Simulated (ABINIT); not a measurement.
# Ge2W (I4/mmm) in ABINIT: reference runs

Reference runs on Ge2W: the cell as given.

Everything below comes from runs of ABINIT 10.8.3 (patched build). Logs are shortened: lines on timing, memory, paths and dates and some standing lists are left out, and cuts for length are marked. The log counts tension as positive stress, the text compression.

## 1. Starting point

It takes space group I4/mmm (No. 139, tetragonal). Conventional cell: a = 3.320 Å, b = 3.320 Å, c = 8.192 Å, α = 90.00°, β = 90.00°, γ = 90.00°. Around W (site symmetry 4/mmm) lie 10 Ge at 2.72 to 2.73 Å. Ge (site symmetry 4mm) has 5 Ge at 2.72 to 2.73 Å and 5 W at 2.72 to 2.73 Å as nearest neighbours.

## 2. Equation of state, PBEsol

run.abi reads:

```
# Datasets: one volume each
ndtset 7
getwfk -1
scalecart1 3*0.9795861087
scalecart2 3*0.9864848297
scalecart3 3*0.9932883884
scalecart4 3*1.0000000000
scalecart5 3*1.0066227096
scalecart6 3*1.0131594038
scalecart7 3*1.0196128224

# Pseudopotentials
pp_dirpath "./"
pseudos "W.GGA_PBE-JTH.xml, Ge.GGA_PBE-JTH.xml"

# Structure
acell 3*1.0
rprim
    -3.1369453669     3.1369453669     7.7403182065
     3.1369453669    -3.1369453669     7.7403182065
     3.1369453669     3.1369453669    -7.7403182065
ntypat 2
znucl 74 32
natom 3
typat 1 2 2
xred
     0.0000000000     0.0000000000     0.0000000000
     0.6667000000     0.6667000000     0.0000000000
     0.3333000000     0.3333000000     0.0000000000

# Plane-wave basis
ecut 598.650497 eV
pawecutdg 44.0
pawxcdev 0

# k points
kptopt 1
ngkpt 11 11 11
nshiftk 1
shiftk 0.0 0.0 0.0

# Exchange and correlation
ixc -116133

# Bands and occupations
nband 26
occopt 3
tsmear 0.00183747

# SCF cycle
nstep 100
tolvrs 1.0e-9

# Output
iomode 3
prtwf 1
prtden 0
prteig 0
prtebands 0
enunit 2
```

Potentials or basis: JTH PAW PBE v2.0.

Run with:

```sh
abinit run.abi > log 2>&1
```

run.abo:

```text
.Version 10.8.3 of ABINIT
 DATASET    1 : space group I4/m m m (#139); Bravais tI (body-center tetrag.)
================================================================================
 Values of the parameters that define the memory need for DATASET  1.
     intxc =       0    ionmov =       0      iscf =      17    lmnmax =      18
     lnmax =       6     mgfft =      40  mpssoang =       3    mqgrid =    3001
     natom =       3  nloc_mem =       2    nspden =       1   nspinor =       1
    nsppol =       1      nsym =      16    n1xccc =       1    ntypat =       2
    occopt =       3   xclevel =       2
       mpw =        1444          nfft =       64000          nkpt =         126
 PAW method is used; the additional fine FFT grid is defined by:
   mgfftf=        54    nfftf =    157464
================================================================================
================================================================================
[... 71 lines left out ...]
 DATASET    7 : space group I4/m m m (#139); Bravais tI (body-center tetrag.)
================================================================================
 Values of the parameters that define the memory need for DATASET  7.
     intxc =       0    ionmov =       0      iscf =      17    lmnmax =      18
     lnmax =       6     mgfft =      40  mpssoang =       3    mqgrid =    3001
     natom =       3  nloc_mem =       2    nspden =       1   nspinor =       1
    nsppol =       1      nsym =      16    n1xccc =       1    ntypat =       2
    occopt =       3   xclevel =       2
       mpw =        1637          nfft =       64000          nkpt =         126
 PAW method is used; the additional fine FFT grid is defined by:
   mgfftf=        60    nfftf =    216000
================================================================================
================================================================================

--------------------------------------------------------------------------------
------------- Echo of variables that govern the present computation ------------
--------------------------------------------------------------------------------
 -outvars: echo values of preprocessed input variables --------
            acell      1.0000000000E+00  1.0000000000E+00  1.0000000000E+00 Bohr
              amu      1.83850000E+02  7.26100000E+01
             ecut      2.20000000E+01 Hartree
           enunit           2
           getwfk          -1
                       outvar_i_n : Printing only first  50 k-points.
              ixc     -116133
           jdtset        1    2    3    4    5    6    7
                       outvar_i_n : Printing only first  50 k-points.
         kptrlatt       11    0    0      0   11    0      0    0   11
          kptrlen1     6.76039783E+01
          kptrlen2     6.80800784E+01
          kptrlen3     6.85496110E+01
          kptrlen4     6.90127981E+01
          kptrlen5     6.94698498E+01
          kptrlen6     6.99209653E+01
          kptrlen7     7.03663338E+01
            natom           3
            nband          26
           ndtset           7
            ngfft          40      40      40
          ngfftdg1         54      54      54
          ngfftdg2         54      54      54
          ngfftdg3         54      54      54
          ngfftdg4         54      54      54
          ngfftdg5         54      54      54
          ngfftdg6         54      54      54
          ngfftdg7         60      60      60
             nkpt         126
            nstep         100
             nsym          16
           ntypat           2
                       prtocc : prtvol=0, do not print more k-points.
           occopt           3
        pawecutdg      4.40000000E+01 Hartree
         pawxcdev           0
           prtden           0
        prtebands           0
           prteig           0
            rprim1    -3.0729081052E+00  3.0729081052E+00  7.5823081920E+00
                       3.0729081052E+00 -3.0729081052E+00  7.5823081920E+00
                       3.0729081052E+00  3.0729081052E+00 -7.5823081920E+00
[... 29 lines left out ...]
                      -2.8779021569E-17  4.4919831094E-17  2.6934918637E+00
           xangst3     0.0000000000E+00  0.0000000000E+00  0.0000000000E+00
                      -9.2887937762E-17  6.2393953733E-17  5.4249502155E+00
                       1.3557774049E-16 -1.5082244557E-16  2.7120682568E+00
           xangst4     0.0000000000E+00  0.0000000000E+00  0.0000000000E+00
                       1.1220024178E-17  7.5055684840E-17  5.4616063963E+00
                      -4.7926212267E-17  9.1057596421E-17  2.7303935982E+00
           xangst5     0.0000000000E+00  0.0000000000E+00  0.0000000000E+00
                       4.6638753671E-17 -7.2797234840E-17  5.4977770294E+00
                      -1.6772311973E-17  3.6950331768E-18  2.7484762021E+00
           xangst6     0.0000000000E+00  0.0000000000E+00  0.0000000000E+00
                      -4.0145553787E-17  1.2133577171E-16  5.5334778803E+00
[... 10 lines left out ...]
            xcart3     0.0000000000E+00  0.0000000000E+00  0.0000000000E+00
                      -1.7553276277E-16  1.1790748447E-16  1.0251670154E+01
                       2.5620479830E-16 -2.8501311577E-16  5.1250662401E+00
            xcart4     0.0000000000E+00  0.0000000000E+00  0.0000000000E+00
                       2.1202772823E-17  1.4183468854E-16  1.0320940297E+01
                      -9.0567415436E-17  1.7207391892E-16  5.1596961165E+00
            xcart5     0.0000000000E+00  0.0000000000E+00  0.0000000000E+00
                       8.8134471292E-17 -1.3756683657E-16  1.0389292887E+01
                      -3.1695076127E-17  6.9826007302E-18  5.1938672855E+00
            xcart6     0.0000000000E+00  0.0000000000E+00  0.0000000000E+00
                      -7.5864101831E-17  2.2929137780E-16  1.0456757718E+01
                       1.4531116800E-16 -6.8609036485E-17  5.2275946411E+00
            xcart7     0.0000000000E+00  0.0000000000E+00  0.0000000000E+00
                       6.0334916512E-16 -4.7134428565E-16  1.0523363066E+01
                       2.8301753433E-17  3.7690786430E-17  5.2608923200E+00
             xred      0.0000000000E+00  0.0000000000E+00  0.0000000000E+00
                       6.6670000000E-01  6.6670000000E-01  1.9705352657E-17
                       3.3330000000E-01  3.3330000000E-01  9.8511985011E-18
            znucl       74.00000   32.00000

================================================================================

 chkinp: Checking input parameters for consistency, jdtset=   1.

 chkinp: Checking input parameters for consistency, jdtset=   2.
[... 36 lines left out ...]
 getcut: wavevector=  0.0000  0.0000  0.0000  ngfft=  54  54  54
         ecut(hartree)=     44.000   => boxcut(ratio)=   2.07009

--- Pseudopotential description ------------------------------------------------
- pspini: atom type   1  psp file is ./W.GGA_PBE-JTH.xml
 Pseudopotential format is: paw10
 basis_size (lnmax)=  6 (lmn_size= 18), orbitals=   0   0   1   1   2   2
 Spheres core radius: rc_sph= 2.41188978
 Shapefunction is BESSEL type: shapef(r,l)=aa(1,l)*jl(q(1,l)*r)+aa(2,l)*jl(q(2,l)*r)
 Radius for shape functions =  2.10354610
 Compensation charge density is not taken into account in XC energy/potential

- pspini: atom type   2  psp file is ./Ge.GGA_PBE-JTH.xml
 Pseudopotential format is: paw10
 basis_size (lnmax)=  6 (lmn_size= 18), orbitals=   0   0   1   1   2   2
 Spheres core radius: rc_sph= 2.30476891
 Shapefunction is SIN type: shapef(r)=[sin(pi*r/rshp)/(pi*r/rshp)]**2
 Radius for shape functions =  1.99988291
 Compensation charge density is not taken into account in XC energy/potential

   3.67914880E+03                                ecore*ucvol(ha*bohr**3)
--------------------------------------------------------------------------------

================================================================================

--- !BeginCycle
iteration_state: {dtset: 1, }
solver: {iscf: 17, nstep: 100, nline: 4, wfoptalg: 10, }
tolerances: {tolvrs: 1.00E-09, }
...
[... 1211 lines left out ...]
 getcut: wavevector=  0.0000  0.0000  0.0000  ngfft=  60  60  60
         ecut(hartree)=     44.000   => boxcut(ratio)=   2.21010

 getcut : COMMENT -
  Note that boxcut > 2.2 ; recall that boxcut=Gcut(box)/Gcut(sphere) = 2
  is sufficient for exact treatment of convolution.
  Such a large boxcut is a waste : you could raise ecut
  e.g. ecut=   53.730087 Hartrees makes boxcut=2

--------------------------------------------------------------------------------

-inwffil : will read wavefunctions from disk file runo_DS6_WFK.nc

================================================================================
[... 163 lines left out ...]
-Cartesian components of stress tensor (GPa)         [Pressure= -1.1849E+01 GPa]
- sigma(1 1)=  1.17629982E+01  sigma(3 2)=  0.00000000E+00
- sigma(2 2)=  1.17629982E+01  sigma(3 1)=  0.00000000E+00
- sigma(3 3)=  1.20197968E+01  sigma(2 1)=  0.00000000E+00

== END DATASET(S) ==============================================================
================================================================================

 -outvars: echo values of variables after computation  --------
            acell      1.0000000000E+00  1.0000000000E+00  1.0000000000E+00 Bohr
           etotal1    -2.6021076163E+02
           etotal2    -2.6021271380E+02
           etotal3    -2.6021368350E+02
           etotal4    -2.6021377669E+02
           etotal5    -2.6021309754E+02
           etotal6    -2.6021172179E+02
           etotal7    -2.6020972745E+02
            fcart1     7.5269567311E-19  1.7445451446E-19 -5.7824115866E-19
                      -1.8408884267E-18 -2.4191295853E-18 -1.0064795831E-02
                       1.0881927535E-18  2.2446750709E-18  1.0064795831E-02
            fcart2     1.1564823173E-18 -0.0000000000E+00 -0.0000000000E+00
                      -1.7260783484E-18  2.3216097622E-18 -1.0701199434E-02
                       5.6959603109E-19 -2.3216097622E-18  1.0701199434E-02
            fcart3    -1.6407117890E-19 -7.4231233756E-19  5.7824115866E-19
                      -2.5986735387E-18  5.4967026825E-18 -1.1285727904E-02
                       2.7627447176E-18 -4.7543903450E-18  1.1285727904E-02
            fcart4    -0.0000000000E+00  2.3129646346E-18  1.1564823173E-18
[... 52 lines left out ...]
           xangst3     0.0000000000E+00  0.0000000000E+00  0.0000000000E+00
                      -9.2887937762E-17  6.2393953733E-17  5.4249502155E+00
                       1.3557774049E-16 -1.5082244557E-16  2.7120682568E+00
           xangst4     0.0000000000E+00  0.0000000000E+00  0.0000000000E+00
                       1.1220024178E-17  7.5055684840E-17  5.4616063963E+00
                      -4.7926212267E-17  9.1057596421E-17  2.7303935982E+00
           xangst5     0.0000000000E+00  0.0000000000E+00  0.0000000000E+00
                       4.6638753671E-17 -7.2797234840E-17  5.4977770294E+00
                      -1.6772311973E-17  3.6950331768E-18  2.7484762021E+00
           xangst6     0.0000000000E+00  0.0000000000E+00  0.0000000000E+00
                      -4.0145553787E-17  1.2133577171E-16  5.5334778803E+00
                       7.6895358544E-17 -3.6306338545E-17  2.7663239501E+00
           xangst7     0.0000000000E+00  0.0000000000E+00  0.0000000000E+00
                       3.1927862818E-16 -2.4942465428E-16  5.5687239126E+00
                       1.4976642935E-17  1.9945105226E-17  2.7839443229E+00
             xred      0.0000000000E+00  0.0000000000E+00  0.0000000000E+00
                       6.6670000000E-01  6.6670000000E-01  1.9705352657E-17
                       3.3330000000E-01  3.3330000000E-01  9.8511985011E-18
 Calculation completed.
```

It took 31 min on 1 thread of Arm Neoverse V2, shared host; peak memory 0.35 GiB.

Results:

* Equilibrium volume: 14.93 Å³/atom
* Bulk modulus at fixed shape and positions: 195 GPa
* Pressure derivative of the bulk modulus: 4.7

Energy against volume, from the lowest point:
```csv
volume (Å³/atom),energy (meV/atom)
14.146,27.35
14.447,9.64
14.748,0.85
15.049,0.00
15.350,6.16
15.651,18.64
15.952,36.73
```

Caveat: pressures at fixed basis lie under the slope of the energies; the cell was scaled at fixed shape and fractional positions, which overstates the stiffness of a crystal with free parameters, most of all of layers and chains; the PAW data sets were made with another functional, which shifts forces and pressure a little; the cell's inner coordinates are idealised or old, which leaves forces on the atoms. The run has no spin-orbit coupling, so splittings on W are missing.

## 3. Single point, PBEsol

run.abi reads:

```
pp_dirpath "./"
pseudos "W.GGA_PBE-JTH.xml, Ge.GGA_PBE-JTH.xml"

acell 8.9215121144 8.9215121144 8.9215121144
rprim
    -0.3516158838     0.3516158838     0.8676016024
     0.3516158838    -0.3516158838     0.8676016024
     0.3516158838     0.3516158838    -0.8676016024
ntypat 2
znucl 74 32
natom 3
typat 1 2 2
xred
     0.0000000000     0.0000000000     0.0000000000
     0.6667000000     0.6667000000     0.0000000000
     0.3333000000     0.3333000000     0.0000000000

ecut 22.0
pawecutdg 44.0
pawxcdev 0

kptopt 1
ngkpt 11 11 11
nshiftk 1
shiftk 0.0 0.0 0.0

ixc -116133

nband 26
occopt 3
tsmear 0.05 eV

nstep 100
tolvrs 1.0e-9

iomode 3
prtwf 0
prtden 0
prteig 0
prtebands 0
enunit 1
```

Potentials or basis: JTH PAW PBE v2.0.

Run with:

```sh
abinit run.abi > log 2>&1
```

Wall time 6 min (1 thread of Arm Neoverse V2, shared host); peak memory 0.28 GiB.

It converged, with:

* Free energy: -7080.7776 eV
* Pressure: -2.4 GPa
* Largest force: 0.607 eV/Å
* Band gap on the k mesh: none (metal or under the smearing width)
* Valence electrons inside the program's atomic spheres: W 11.70; Ge 12.45

Forces in eV/Å, atoms in the order of the input:
```
W    0.000  0.000  0.000
Ge   0.000  0.000 -0.607
Ge   0.000  0.000  0.607
```

Stress tensor (GPa, compression positive):
```
-2.55  0.00  0.00
 0.00 -2.55  0.00
 0.00  0.00 -2.05
```

Levels at points of the mesh, in eV from the Fermi level:
| k point | band 19 | band 20 | band 21 | band 22 | band 23 | band 24 |
| --- | --- | --- | --- | --- | --- | --- |
| (0.00, 0.00, 0.00) | -2.62 | -2.62 | 0.76 | 2.16 | 3.56 | 3.56 |

Caveat: the PAW data sets were made with another functional, which shifts forces and pressure a little; the cell's inner coordinates are idealised or old, which leaves forces on the atoms. Spin-orbit coupling is left out, which matters for the levels of W.
